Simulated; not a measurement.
# The bromine atom (doublet): density functionals in def2-SVPD

What do functionals of several rungs give for the bromine atom (doublet)?

Program: an electronic-structure code, Gaussian basis. Level of theory: def2-SVPD, all electrons in the functionals, frozen cores in the correlation of double hybrids and RPA. These are calculated values, not measurements.

Plan: SPW92, PBE, BLYP, revPBE, r2SCAN, B97M-V, PBE0, B3LYP, r2SCANh, r2SCAN0, BHLYP, CAM-B3LYP, wB97X-V, wB97M-V, HSE06, B2PLYP, PBE-QIDH, RPA-PBE.

6 further runs of the same task are left out: 6 set aside as unsound or not needed.

### 1 The atom

A free atom, in its lowest state of this spin that the program finds. No spin-orbit coupling is included. The filled d shell of Br may be among the frozen orbitals whatever the setting's name suggests; the logs give the count.

1 atom, charge 0, spin multiplicity 2.

No dispersion term is added; B97M-V, wB97X-V, wB97M-V hold VV10 nonlocal correlation. B3LYP takes the VWN-RPA correlation. HSE06 is the plane-wave form.

### 2 SPW92 (unrestricted)

Input file in.yaml:

```yaml
crystal:
  periodic: [false, false, false]
  atoms:
    - {symbol: Br, position_ang: [0.000000, 0.000000, 0.000000]}
basis:
  gaussian: {orbitals: def2-SVPD}
magnetization: {spin_polarized: true, initial_magnetization: 1}
hamiltonian: {xc: {name: SPW92}}
```

Run with:

```sh
$ dft run in.yaml --threads 1 --pin off --events-out ev --progress --plain --max-ram 3916MiB
```

Log:

```text
Functional definition: SPW92
  name "SPW92"
  cite "Dirac, Proc. Camb. Phil. Soc. 26, 376 (1930) doi:10.1017/S0305004100016108"
  cite "Slater, Phys. Rev. 81, 385 (1951) doi:10.1103/PhysRev.81.385"
  cite "Perdew & Wang, Phys. Rev. B 45, 13244 (1992) doi:10.1103/PhysRevB.45.13244"
  exchange = slater_x
  correlation = pw_c
343 factors; their error is unknown
mean field evaluation 1: about -69939.3085 eV, gradient 6.7e0 eV
mean field evaluation 2: about -69939.2667 eV, gradient 5.7e0 eV
mean field evaluation 4: about -69939.3703 eV, gradient 2.5e0 eV
mean field evaluation 8: about -69939.3624 eV, gradient 2.7e0 eV
mean field evaluation 16: about -69939.3085 eV, gradient 6.7e0 eV
mean field evaluation 32: about -69939.3258 eV, gradient 7.4e-2 eV
mean field -69939.32489216 eV, -2570.2227832099 hartree, gradient 6.5e-5 eV, S^2 0.750752; 2 other end points of the search recorded, 0 dependent functions left out
reference -69939.32492687 eV, -2570.2227844853 hartree; 18, 17 occupied and 23, 24 virtual orbitals, 343 factors
Total energy: -69939.32492687 eV, -2570.2227844853 hartree
```

It took 0.49 s on 1 thread of Intel Xeon, shared host.

From the report: ⟨S²⟩ of the determinant 0.751 (pure doublet: 0.75).

### 3 PBE (unrestricted)

in.yaml: that of step 2 with these lines changed.

```diff
@@ -7,2 +7,3 @@
 magnetization: {spin_polarized: true, initial_magnetization: 1}
-hamiltonian: {xc: {name: SPW92}}
+hamiltonian: {xc: {name: PBE}}
+output: {orbitals: {seedname: orbitals}}
```

Same command.

Log:

```text
Functional definition: PBE
  name "PBE"
  cite "Perdew, Burke & Ernzerhof, Phys. Rev. Lett. 77, 3865 (1996) doi:10.1103/PhysRevLett.77.3865"
  parent pbe
  parameter kappa = 0.804
  parameter beta = 0.06672455060314922
  exchange = pbe_x(kappa = kappa, mu = beta*pi^2/3)
  correlation = pbe_c(beta = beta)
343 factors; their error is unknown
mean field evaluation 1: about -70026.1099 eV, gradient 5.2e0 eV
mean field evaluation 2: about -70026.0515 eV, gradient 5.1e0 eV
mean field evaluation 4: about -70026.1776 eV, gradient 1.4e0 eV
mean field evaluation 8: about -70026.1064 eV, gradient 4.2e-3 eV
mean field evaluation 16: about -70025.9822 eV, gradient 4.3e0 eV
mean field -70026.10638099 eV, -2573.4119441017 hartree, gradient 5.9e-6 eV, S^2 0.751422; 1 other end points of the search recorded, 0 dependent functions left out
reference -70026.10641818 eV, -2573.4119454684 hartree; 18, 17 occupied and 23, 24 virtual orbitals, 343 factors
Total energy: -70026.10641818 eV, -2573.4119454684 hartree
```

Wall time 1 s (1 thread of Intel Xeon, shared host).

From the report: ⟨S²⟩ of the determinant 0.751 (pure doublet: 0.75).

### 4 BLYP (unrestricted)

in.yaml: that of step 3 with these lines changed.

```diff
@@ -7,3 +7,2 @@
 magnetization: {spin_polarized: true, initial_magnetization: 1}
-hamiltonian: {xc: {name: PBE}}
-output: {orbitals: {seedname: orbitals}}
+hamiltonian: {xc: {name: BLYP}}
```

The command is unchanged.

Log:

```text
Functional definition: BLYP
  name "BLYP"
  cite "Becke, Phys. Rev. A 38, 3098 (1988) doi:10.1103/PhysRevA.38.3098"
  cite "Lee, Yang & Parr, Phys. Rev. B 37, 785 (1988) doi:10.1103/PhysRevB.37.785"
  parameter beta = 0.0042
  parameter a = 0.04918
  parameter b = 0.132
  parameter c = 0.2533
  parameter d = 0.349
  exchange = b88_x(beta = beta)
  correlation = lyp_c(a = a, b = b, c = c, d = d)
343 factors; their error is unknown
mean field evaluation 1: about -70037.4601 eV, gradient 5.9e0 eV
mean field evaluation 2: about -70037.4114 eV, gradient 5.2e0 eV
mean field evaluation 4: about -70037.5112 eV, gradient 2.3e0 eV
mean field evaluation 8: about -70037.4981 eV, gradient 2.7e0 eV
mean field evaluation 16: about -70037.4601 eV, gradient 5.9e0 eV
mean field evaluation 32: about -70037.4641 eV, gradient 7.4e-2 eV
mean field -70037.46320440 eV, -2573.8292996642 hartree, gradient 7.1e-5 eV, S^2 0.751138; 4 other end points of the search recorded, 0 dependent functions left out
reference -70037.46342145 eV, -2573.8293076407 hartree; 18, 17 occupied and 23, 24 virtual orbitals, 343 factors
Total energy: -70037.46342145 eV, -2573.8293076407 hartree
```

It took 1.6 s on 1 thread of Intel Xeon, shared host.

From the report: ⟨S²⟩ of the determinant 0.751 (pure doublet: 0.75).

### 5 revPBE (unrestricted)

in.yaml: that of step 4 with these lines changed.

```diff
@@ -7,2 +7,2 @@
 magnetization: {spin_polarized: true, initial_magnetization: 1}
-hamiltonian: {xc: {name: BLYP}}
+hamiltonian: {xc: {name: revPBE}}
```

The command is unchanged.

Log:

```text
Functional definition: revPBE
  name "revPBE"
  cite "Zhang & Yang, Phys. Rev. Lett. 80, 890 (1998) doi:10.1103/PhysRevLett.80.890"
  cite "Perdew, Burke & Ernzerhof, Phys. Rev. Lett. 77, 3865 (1996) doi:10.1103/PhysRevLett.77.3865"
  parameter kappa = 1.245
  parameter beta = 0.06672455060314922
  exchange = pbe_x(kappa = kappa, mu = beta*pi^2/3)
  correlation = pbe_c(beta = beta)
343 factors; their error is unknown
mean field evaluation 1: about -70030.7341 eV, gradient 4.9e0 eV
mean field evaluation 2: about -70030.8017 eV, gradient 2.3e0 eV
mean field evaluation 4: about -70030.8098 eV, gradient 3.6e-2 eV
mean field evaluation 8: about -70030.7263 eV, gradient 2.3e-3 eV
mean field evaluation 16: about -70030.7263 eV, gradient 1.8e-4 eV
mean field -70030.72626492 eV, -2573.5817217046 hartree, gradient 2.8e-5 eV, S^2 0.751637; 1 other end points of the search recorded, 0 dependent functions left out
reference -70030.72631129 eV, -2573.5817234089 hartree; 18, 17 occupied and 23, 24 virtual orbitals, 343 factors
Total energy: -70030.72631129 eV, -2573.5817234089 hartree
```

It took 1.2 s on 1 thread of Intel Xeon, shared host.

From the report: ⟨S²⟩ of the determinant 0.752 (pure doublet: 0.75).

### 6 r2SCAN (unrestricted)

in.yaml: that of step 5 with these lines changed.

```diff
@@ -7,2 +7,2 @@
 magnetization: {spin_polarized: true, initial_magnetization: 1}
-hamiltonian: {xc: {name: revPBE}}
+hamiltonian: {xc: {name: r2SCAN}}
```

Launched as before.

Log:

```text
Functional definition: r2SCAN
  name "r2SCAN"
  cite "Furness, Kaplan, Ning, Perdew & Sun, J. Phys. Chem. Lett. 11, 8208 (2020) doi:10.1021/acs.jpclett.0c02405"
  cite "Furness, Kaplan, Ning, Perdew & Sun, J. Phys. Chem. Lett. 11, 9248 (2020) doi:10.1021/acs.jpclett.0c03077"
  parent r2scan
  parameter k0 = 0.174
  parameter k1 = 0.065
  parameter a1 = 4.9479
  exchange = r2scan_x(k0 = k0, k1 = k1, a1 = a1)
  correlation = r2scan_c
343 factors; their error is unknown
mean field evaluation 1: about -70036.4220 eV, gradient 4.0e0 eV
mean field evaluation 2: about -70036.4932 eV, gradient 1.4e0 eV
mean field evaluation 4: about -70036.4964 eV, gradient 1.3e-2 eV
mean field evaluation 8: about -70036.4115 eV, gradient 2.0e-4 eV
mean field evaluation 16: about -70036.4115 eV, gradient 1.4e-4 eV
mean field -70036.41150220 eV, -2573.7906503212 hartree, gradient 2.0e-5 eV, S^2 0.752973; 1 other end points of the search recorded, 0 dependent functions left out
reference -70036.41152711 eV, -2573.7906512365 hartree; 18, 17 occupied and 23, 24 virtual orbitals, 343 factors
Total energy: -70036.41152711 eV, -2573.7906512365 hartree
```

Wall time 1.7 s (1 thread of Intel Xeon, shared host).

From the report: ⟨S²⟩ of the determinant 0.753 (pure doublet: 0.75).

### 7 B97M-V (unrestricted)

in.yaml: that of step 6 with these lines changed.

```diff
@@ -7,2 +7,2 @@
 magnetization: {spin_polarized: true, initial_magnetization: 1}
-hamiltonian: {xc: {name: r2SCAN}}
+hamiltonian: {xc: {name: B97M-V}}
```

Launched as before.

Log, shortened:

```text
Functional definition: B97M-V
  name "B97M-V"
  cite "Mardirossian & Head-Gordon, J. Chem. Phys. 142, 074111 (2015) doi:10.1063/1.4907719"
  cite "Becke, J. Chem. Phys. 107, 8554 (1997) doi:10.1063/1.475007"
  cite "Vydrov & Van Voorhis, J. Chem. Phys. 133, 244103 (2010) doi:10.1063/1.3521275"
  # Of w^i u^j: cxij and so on, Table III.
[...]
  gx(w, u) = cx00 + cx01*u + cx02*u^2 + (cx10 + cx11*u)*w
  gss(w, u) = css00 + css02*u^2 + css10*w + (css32*w^3 + css42*w^4)*u^2
  gos(w, u) = cos00 + cos01*u + cos03*u^3 + cos10*w + cos32*w^3*u^2
[...]
      + integral(e_c_pw_mod_opposite_spin*gos(b97_w_opposite, b97_u_opposite)) + vv10(b, c)
343 factors; their error is unknown
[...]
mean field -70024.23698761 eV, -2573.3432451621 hartree, gradient 3.4e-5 eV, S^2 0.752830; 1 other end points of the search recorded, 0 dependent functions left out
reference -70024.23704662 eV, -2573.3432473308 hartree; 18, 17 occupied and 23, 24 virtual orbitals, 343 factors
Total energy: -70024.23704662 eV, -2573.3432473308 hartree
```

Run time: 2.1 s. Hardware: 1 thread of Intel Xeon, shared host.

From the report: ⟨S²⟩ of the determinant 0.753 (pure doublet: 0.75).

### 8 PBE0 (unrestricted)

in.yaml: that of step 7 with these lines changed.

```diff
@@ -7,2 +7,3 @@
 magnetization: {spin_polarized: true, initial_magnetization: 1}
-hamiltonian: {xc: {name: B97M-V}}
+hamiltonian: {xc: {name: PBE0}}
+output: {orbitals: {seedname: orbitals}}
```

Same command.

Log:

```text
Functional definition: PBE0
  name "PBE0"
  cite "Adamo & Barone, J. Chem. Phys. 110, 6158 (1999) doi:10.1063/1.478522"
  cite "Perdew, Burke & Ernzerhof, Phys. Rev. Lett. 77, 3865 (1996) doi:10.1103/PhysRevLett.77.3865"
  parent pbe
  parameter a = 0.25
  parameter kappa = 0.804
  parameter beta = 0.06672455060314922
  exchange = (1 - a)*pbe_x(kappa = kappa, mu = beta*pi^2/3) + a*exact_x
  correlation = pbe_c(beta = beta)
276 factors; integrals over basis functions are off by at most 5.7e-5 eV
mean field evaluation 1: about -70028.5223 eV, gradient 3.5e0 eV
mean field evaluation 2: about -70028.5735 eV, gradient 1.1e0 eV
mean field evaluation 4: about -70028.5763 eV, gradient 3.0e-1 eV
mean field evaluation 8: about -70028.5765 eV, gradient 9.9e-4 eV
mean field -70028.57653443 eV, -2573.5027205661 hartree, gradient 4.8e-5 eV, S^2 0.752286; 0 other end points of the search recorded, 0 dependent functions left out
reference -70028.57656455 eV, -2573.5027216732 hartree; 18, 17 occupied and 23, 24 virtual orbitals, 276 factors
Total energy: -70028.57656455 eV, -2573.5027216732 hartree
```

Run time: 0.68 s. Hardware: 1 thread of Intel Xeon, shared host.

From the report: ⟨S²⟩ of the determinant 0.752 (pure doublet: 0.75).

### 9 B3LYP (unrestricted)

in.yaml: that of step 8 with these lines changed.

```diff
@@ -7,3 +7,2 @@
 magnetization: {spin_polarized: true, initial_magnetization: 1}
-hamiltonian: {xc: {name: PBE0}}
-output: {orbitals: {seedname: orbitals}}
+hamiltonian: {xc: {name: B3LYP}}
```

Launched as before.

Log, shortened:

```text
Functional definition: B3LYP
  name "B3LYP"
  cite "Stephens, Devlin, Chabalowski & Frisch, J. Phys. Chem. 98, 11623 (1994) doi:10.1021/j100096a001"
  cite "Becke, Phys. Rev. A 38, 3098 (1988) doi:10.1103/PhysRevA.38.3098"
  cite "Lee, Yang & Parr, Phys. Rev. B 37, 785 (1988) doi:10.1103/PhysRevB.37.785"
  cite "Vosko, Wilk & Nusair, Can. J. Phys. 58, 1200 (1980) doi:10.1139/p80-159"
[...]
276 factors; integrals over basis functions are off by at most 5.7e-5 eV
[...]
mean field -70037.51574187 eV, -2573.8312303803 hartree, gradient 3.0e-5 eV, S^2 0.751678; 0 other end points of the search recorded, 0 dependent functions left out
reference -70037.51591040 eV, -2573.8312365740 hartree; 18, 17 occupied and 23, 24 virtual orbitals, 276 factors
Total energy: -70037.51591040 eV, -2573.8312365740 hartree
```

Run time: 0.79 s. Hardware: 1 thread of Intel Xeon, shared host.

From the report: ⟨S²⟩ of the determinant 0.752 (pure doublet: 0.75).

### 10 r2SCANh (unrestricted)

in.yaml: that of step 9 with these lines changed.

```diff
@@ -7,2 +7,2 @@
 magnetization: {spin_polarized: true, initial_magnetization: 1}
-hamiltonian: {xc: {name: B3LYP}}
+hamiltonian: {xc: {name: r2SCANh}}
```

The command is unchanged.

Log, shortened:

```text
Functional definition: r2SCANh
  name "r2SCANh"
  cite "Bursch, Neugebauer, Ehlert & Grimme, J. Chem. Phys. 156, 134105 (2022) doi:10.1063/5.0086040"
  cite "Furness, Kaplan, Ning, Perdew & Sun, J. Phys. Chem. Lett. 11, 8208 (2020) doi:10.1021/acs.jpclett.0c02405"
  cite "Furness, Kaplan, Ning, Perdew & Sun, J. Phys. Chem. Lett. 11, 9248 (2020) doi:10.1021/acs.jpclett.0c03077"
  parent r2scan
[...]
276 factors; integrals over basis functions are off by at most 5.7e-5 eV
[...]
mean field -70036.40294633 eV, -2573.7903358988 hartree, gradient 7.9e-5 eV, S^2 0.753204; 1 other end points of the search recorded, 0 dependent functions left out
reference -70036.40296894 eV, -2573.7903367294 hartree; 18, 17 occupied and 23, 24 virtual orbitals, 276 factors
Total energy: -70036.40296894 eV, -2573.7903367294 hartree
```

Wall time 1.9 s (1 thread of Intel Xeon, shared host).

From the report: ⟨S²⟩ of the determinant 0.753 (pure doublet: 0.75).

(Continued in part 2 of 2.)
